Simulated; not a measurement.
# CH₅BN₂O: inputs that go wrong

3 inputs were typed for CH₅BN₂O. Each is run as it stands; the log then has to tell whether the result can be used.

Program: an electronic-structure code, Gaussian basis. Level of theory: the settings change from run to run. These are calculated values, not measurements.

## 1. The geometry

An earlier PBE0-D4 in a triple-zeta def2 set relaxation fixed the geometry.

SMILES `NB/N=C/O`, 10 atoms, charge 0, spin multiplicity 1.

Atoms are counted from 1 here; the program's logs count them from 0.

Bond lengths: N1–B2 1.392 Å, N1–H6 1.004 Å, N1–H7 1.006 Å, B2–N3 1.450 Å, B2–H8 1.205 Å, N3–C4 1.260 Å, C4–O5 1.332 Å, C4–H9 1.095 Å, O5–H10 0.969 Å. Angles: B2–N1–H6 123.5°, B2–N1–H7 121.7°, H6–N1–H7 114.8°, N1–B2–N3 118.9°, N1–B2–H8 119.0°, N3–B2–H8 122.1°, B2–N3–C4 118.1°, N3–C4–O5 123.1°, N3–C4–H9 126.4°, O5–C4–H9 110.5°, C4–O5–H10 106.2°.

## 2. Input 1

File in.yaml:

```yaml
crystal:
  periodic: [false, false, false]
  atoms:
    - {symbol: N, position_ang: [-1.846772, -0.760656, 0.385765]}
    - {symbol: B, position_ang: [-0.378384, -0.656778, 0.335302]}
    - {symbol: N, position_ang: [0.079887, 0.486337, -0.200256]}
    - {symbol: C, position_ang: [1.385567, 0.520345, -0.282345]}
    - {symbol: O, position_ang: [2.013163, 1.610827, -0.800161]}
    - {symbol: H, position_ang: [-2.331274, -1.567351, 0.828585]}
    - {symbol: H, position_ang: [-2.450958, -0.048200, -0.080969]}
    - {symbol: H, position_ang: [0.125831, -1.527890, 0.924804]}
    - {symbol: H, position_ang: [2.080367, -0.110105, 0.134468]}
    - {symbol: H, position_ang: [1.357651, 2.161469, -1.138994]}
basis:
  gaussian: {orbitals: aug-cc-pVDZ, final_grid: {core_spheres: 1, valence_spheres: 1, degree: 3}}
hamiltonian: {xc: {name: r2SCAN}}
output: {forces: true}
```

The run is started by

```sh
$ dft run in.yaml --threads 2 --pin off --events-out ev --progress --plain --max-ram 4352MiB
```

The program printed:

```text
Functional definition: r2SCAN
  name "r2SCAN"
  cite "Furness, Kaplan, Ning, Perdew & Sun, J. Phys. Chem. Lett. 11, 8208 (2020) doi:10.1021/acs.jpclett.0c02405"
  cite "Furness, Kaplan, Ning, Perdew & Sun, J. Phys. Chem. Lett. 11, 9248 (2020) doi:10.1021/acs.jpclett.0c03077"
  parent r2scan
  parameter k0 = 0.174
  parameter k1 = 0.065
  parameter a1 = 4.9479
  exchange = r2scan_x(k0 = k0, k1 = k1, a1 = a1)
  correlation = r2scan_c
1380 factors; their error is unknown
mean field evaluation 1: about -6805.2321 eV, gradient 8.4e1 eV
mean field evaluation 2: about -6753.7590 eV, gradient 1.5e2 eV
mean field evaluation 4: about -6819.3936 eV, gradient 1.8e1 eV
mean field evaluation 8: about -6820.0098 eV, gradient 1.9e-1 eV
mean field evaluation 16: about -6853.9871 eV, gradient 6.1e1 eV
mean field evaluation 32: about -6998.9712 eV, gradient 3.2e1 eV
a density is far from that of the atoms, so the factors are made again for it
2040 factors; integrals over basis functions are off by at most 1.0e-4 eV
mean field -7010.11655925 eV, -257.6170319247 hartree, gradient 2.5e-5 eV, S^2 0.000000; 0 other end points of the search recorded, 0 dependent functions left out
the calculation of the forces begins
reference -7010.11656026 eV, -257.6170319618 hartree; 19, 19 occupied and 141, 141 virtual orbitals, 2040 factors
Total energy: -7010.11656026 eV, -257.6170319618 hartree
Atom 0 at    -1.846772    -0.760656     0.385765 Å, force     9.744153   -52.342388    54.553305 eV/Å
Atom 1 at    -0.378384    -0.656778     0.335302 Å, force    16.620807    98.440058   -52.314634 eV/Å
Atom 2 at     0.079887     0.486337    -0.200256 Å, force    55.135911   -56.213521   -35.347836 eV/Å
Atom 3 at     1.385567     0.520345    -0.282345 Å, force   -28.938519    26.556205    29.636929 eV/Å
Atom 4 at     2.013163     1.610827    -0.800161 Å, force   -23.320068   -57.005177    20.042553 eV/Å
Atom 5 at    -2.331274    -1.567351     0.828585 Å, force   -15.790199    21.911547   -13.589066 eV/Å
Atom 6 at    -2.450958    -0.048200    -0.080969 Å, force    13.523396    -2.537612     7.610116 eV/Å
Atom 7 at     0.125831    -1.527890     0.924804 Å, force    16.740519    14.628070   -22.515882 eV/Å
Atom 8 at     2.080367    -0.110105     0.134468 Å, force   -41.271519    14.936720    -0.500322 eV/Å
Atom 9 at     1.357651     2.161469    -1.138994 Å, force    -2.444480    -8.373902    12.424837 eV/Å
Dipole moment:     0.165308    -0.380780     0.848302 e Å
```

Wall time 14 s (2 threads of Arm Neoverse V1, shared host).

**Diagnosis.** It ended without an error, which proves nothing about the input. The integration grid is far too coarse. Its coordinates are also moved off the relaxed structure. Its energy carries the error of the grid. To mend it, drop final_grid and take the default grid.

## 3. Input 2

File in.yaml:

```yaml
crystal:
  periodic: [false, false, false]
  atoms:
    - {symbol: N, position_ang: [-1.863194, -0.793991, 0.360185]}
    - {symbol: B, position_ang: [-0.475382, -0.687761, 0.351233]}
    - {symbol: N, position_ang: [0.134009, 0.478988, -0.257726]}
    - {symbol: C, position_ang: [1.391159, 0.561751, -0.256437]}
    - {symbol: O, position_ang: [2.053201, 1.588552, -0.787710]}
    - {symbol: H, position_ang: [-2.356820, -1.569816, 0.762076]}
    - {symbol: H, position_ang: [-2.450915, -0.083870, -0.043947]}
    - {symbol: H, position_ang: [0.180770, -1.567702, 0.849434]}
    - {symbol: H, position_ang: [2.089701, -0.169162, 0.164574]}
    - {symbol: H, position_ang: [1.380673, 2.191711, -1.138682]}
basis:
  gaussian: {orbitals: 6-31G}
total_charge: -2
magnetization: {spin_polarized: true, initial_magnetization: 0}
hamiltonian: {xc: {name: PBE0}, dispersion: d4}
scf: {lower_state_search: full}
```

Same command.

The program printed:

```text
Functional definition: PBE0
  name "PBE0"
  cite "Adamo & Barone, J. Chem. Phys. 110, 6158 (1999) doi:10.1063/1.478522"
  cite "Perdew, Burke & Ernzerhof, Phys. Rev. Lett. 77, 3865 (1996) doi:10.1103/PhysRevLett.77.3865"
  parent pbe
  parameter a = 0.25
  parameter kappa = 0.804
  parameter beta = 0.06672455060314922
  exchange = (1 - a)*pbe_x(kappa = kappa, mu = beta*pi^2/3) + a*exact_x
  correlation = pbe_c(beta = beta)
752 factors; integrals over basis functions are off by at most 2.4e-4 eV
mean field evaluation 1: about -6788.0810 eV, gradient 3.5e1 eV
mean field evaluation 2: about -6788.0678 eV, gradient 3.5e1 eV
mean field evaluation 4: about -6794.9280 eV, gradient 3.1e1 eV
mean field evaluation 8: about -6801.3773 eV, gradient 5.1e0 eV
mean field evaluation 16: about -6801.5320 eV, gradient 1.6e-2 eV
mean field evaluation 32: about -6801.6002 eV, gradient 9.0e-1 eV
mean field evaluation 64: about -6801.6587 eV, gradient 3.1e-1 eV
mean field evaluation 96: about -6801.7244 eV, gradient 1.0e0 eV
mean field evaluation 128: about -6801.6398 eV, gradient 4.4e-1 eV
mean field evaluation 160: about -6783.4188 eV, gradient 2.1e1 eV
mean field evaluation 192: about -6801.3036 eV, gradient 4.7e0 eV
mean field evaluation 224: about -6781.2142 eV, gradient 4.8e1 eV
mean field evaluation 256: about -6801.5304 eV, gradient 4.1e-1 eV
mean field evaluation 288: about -6801.6419 eV, gradient 4.0e-1 eV
mean field evaluation 320: about -6801.7393 eV, gradient 1.1e-1 eV
mean field evaluation 352: about -6801.7438 eV, gradient 2.3e-2 eV
mean field evaluation 384: about -6801.6233 eV, gradient 1.0e0 eV
mean field evaluation 416: about -6801.7438 eV, gradient 8.6e-2 eV
mean field -6801.74436675 eV, -249.9594950902 hartree, gradient 7.8e-6 eV, S^2 0.995478; 20 other end points of the search recorded, 0 dependent functions left out
reference -6801.74438676 eV, -249.9594958254 hartree; 20, 20 occupied and 35, 35 virtual orbitals, 752 factors
Total energy: -6801.92250980 eV, -249.9660417266 hartree
```

It took 26 s on 2 threads of Arm Neoverse V1, shared host.

What is wrong: It ended without an error, which proves nothing about the input. The charge is far from anything that the molecule holds. It asks for charge -2; the species has 0. Its energy belongs to another ion. Cure: type the charge that the molecule really has.

## 4. Input 3

File in.yaml:

```yaml
crystal:
  periodic: [false, false, false]
  atoms:
    - {symbol: N, position_ang: [-1.863194, -0.793991, 0.360185]}
    - {symbol: B, position_ang: [-0.475382, -0.687761, 0.351233]}
    - {symbol: N, position_ang: [0.134009, 0.478988, -0.257726]}
    - {symbol: C, position_ang: [1.391159, 0.561751, -0.256437]}
    - {symbol: O, position_ang: [2.053201, 1.588552, -0.787710]}
    - {symbol: H, position_ang: [-2.356820, -1.569816, 0.762076]}
    - {symbol: H, position_ang: [-2.450915, -0.083870, -0.043947]}
    - {symbol: H, position_ang: [0.180770, -1.567702, 0.849434]}
    - {symbol: H, position_ang: [1.680673, 2.241711, -1.138682]}
    - {symbol: H, position_ang: [1.380673, 2.191711, -1.138682]}
basis:
  gaussian: {orbitals: x2c-TZVPPall, fitting: {mean_field: def2-universal-jkfit}}
magnetization: {spin_polarized: true, initial_magnetization: 0}
hamiltonian: {xc: {name: r2SCAN50}}
accuracy: high
output: {forces: true}
```

Launched as before.

The program printed:

```text
Functional definition: r2SCAN50
  name "r2SCAN50"
  cite "Bursch, Neugebauer, Ehlert & Grimme, J. Chem. Phys. 156, 134105 (2022) doi:10.1063/5.0086040"
  cite "Furness, Kaplan, Ning, Perdew & Sun, J. Phys. Chem. Lett. 11, 8208 (2020) doi:10.1021/acs.jpclett.0c02405"
  cite "Furness, Kaplan, Ning, Perdew & Sun, J. Phys. Chem. Lett. 11, 9248 (2020) doi:10.1021/acs.jpclett.0c03077"
  parent r2scan
  parameter a = 0.5
  parameter k0 = 0.174
  parameter k1 = 0.065
  parameter a1 = 4.9479
  exchange = (1 - a)*r2scan_x(k0 = k0, k1 = k1, a1 = a1) + a*exact_x
  correlation = r2scan_c
471 factors; integrals over basis functions are off by at most 9.4e-1 eV
mean field evaluation 1: about -6792.8210 eV, gradient 4.3e1 eV
mean field evaluation 2: about -6790.9133 eV, gradient 4.6e1 eV
mean field evaluation 4: about -6799.8362 eV, gradient 2.5e0 eV
mean field evaluation 8: about -6799.8660 eV, gradient 9.0e-2 eV
mean field evaluation 16: about -6799.8661 eV, gradient 4.1e-5 eV
mean field -6799.86608719 eV, -249.8904695894 hartree, gradient 2.0e-8 eV, S^2 0.000000; 1 other end points of the search recorded, 0 dependent functions left out
the calculation of the forces begins
reference -6799.86608878 eV, -249.8904696479 hartree; 19, 19 occupied and 206, 206 virtual orbitals, 471 factors
Total energy: -6799.86608878 eV, -249.8904696479 hartree
Relativity: scalar
Atom 0 at    -1.863194    -0.793991     0.360185 Å, force    -0.189013     0.128345    -0.075958 eV/Å
Atom 1 at    -0.475382    -0.687761     0.351233 Å, force    -0.105644    -0.364523     0.193467 eV/Å
Atom 2 at     0.134009     0.478988    -0.257726 Å, force     1.938248     1.560514    -0.759048 eV/Å
Atom 3 at     1.391159     0.561751    -0.256437 Å, force    -1.418857    -3.717100     1.945486 eV/Å
Atom 4 at     2.053201     1.588552    -0.787710 Å, force    10.911734   -14.807982     8.080314 eV/Å
Atom 5 at    -2.356820    -1.569816     0.762076 Å, force     0.284193     0.398893    -0.205853 eV/Å
Atom 6 at    -2.450915    -0.083870    -0.043947 Å, force     0.278757    -0.376642     0.213319 eV/Å
Atom 7 at     0.180770    -1.567702     0.849434 Å, force    -0.205345     0.309198    -0.174344 eV/Å
Atom 8 at     1.680673     2.241711    -1.138682 Å, force   105.791138    32.466357    -7.225369 eV/Å
Atom 9 at     1.380673     2.191711    -1.138682 Å, force  -117.285211   -15.597061    -1.992014 eV/Å
Dipole moment:    -0.208410     0.537123    -0.292733 e Å
```

Run time: 26 s. Hardware: 2 threads of Arm Neoverse V1, shared host; peak memory 0.6 GiB.

What is wrong: The run converged, but a converged run isn't a right one. One atom was put on top of another. The shortest distance is 0.30 Å (H9–H10), against 0.97 Å in the relaxed molecule. Its energy is no property of the relaxed molecule. Fix: restore the atom's position.

## 5. How the tries ended

| input | level | ended | cause | time |
| --- | --- | --- | --- | --- |
| 1 | r2SCAN/aug-cc-pVDZ | converged | the integration grid is far too coarse | 14 s |
| 2 | PBE0/6-31G | converged | the charge is far from anything that the molecule holds | 26 s |
| 3 | r2SCAN50/x2c-TZVPPall | converged | one atom was put on top of another | 26 s |

3 converged. The dangerous case is the input that converges on a wrong geometry, charge, spin, basis or grid: often only a look at the input shows it.
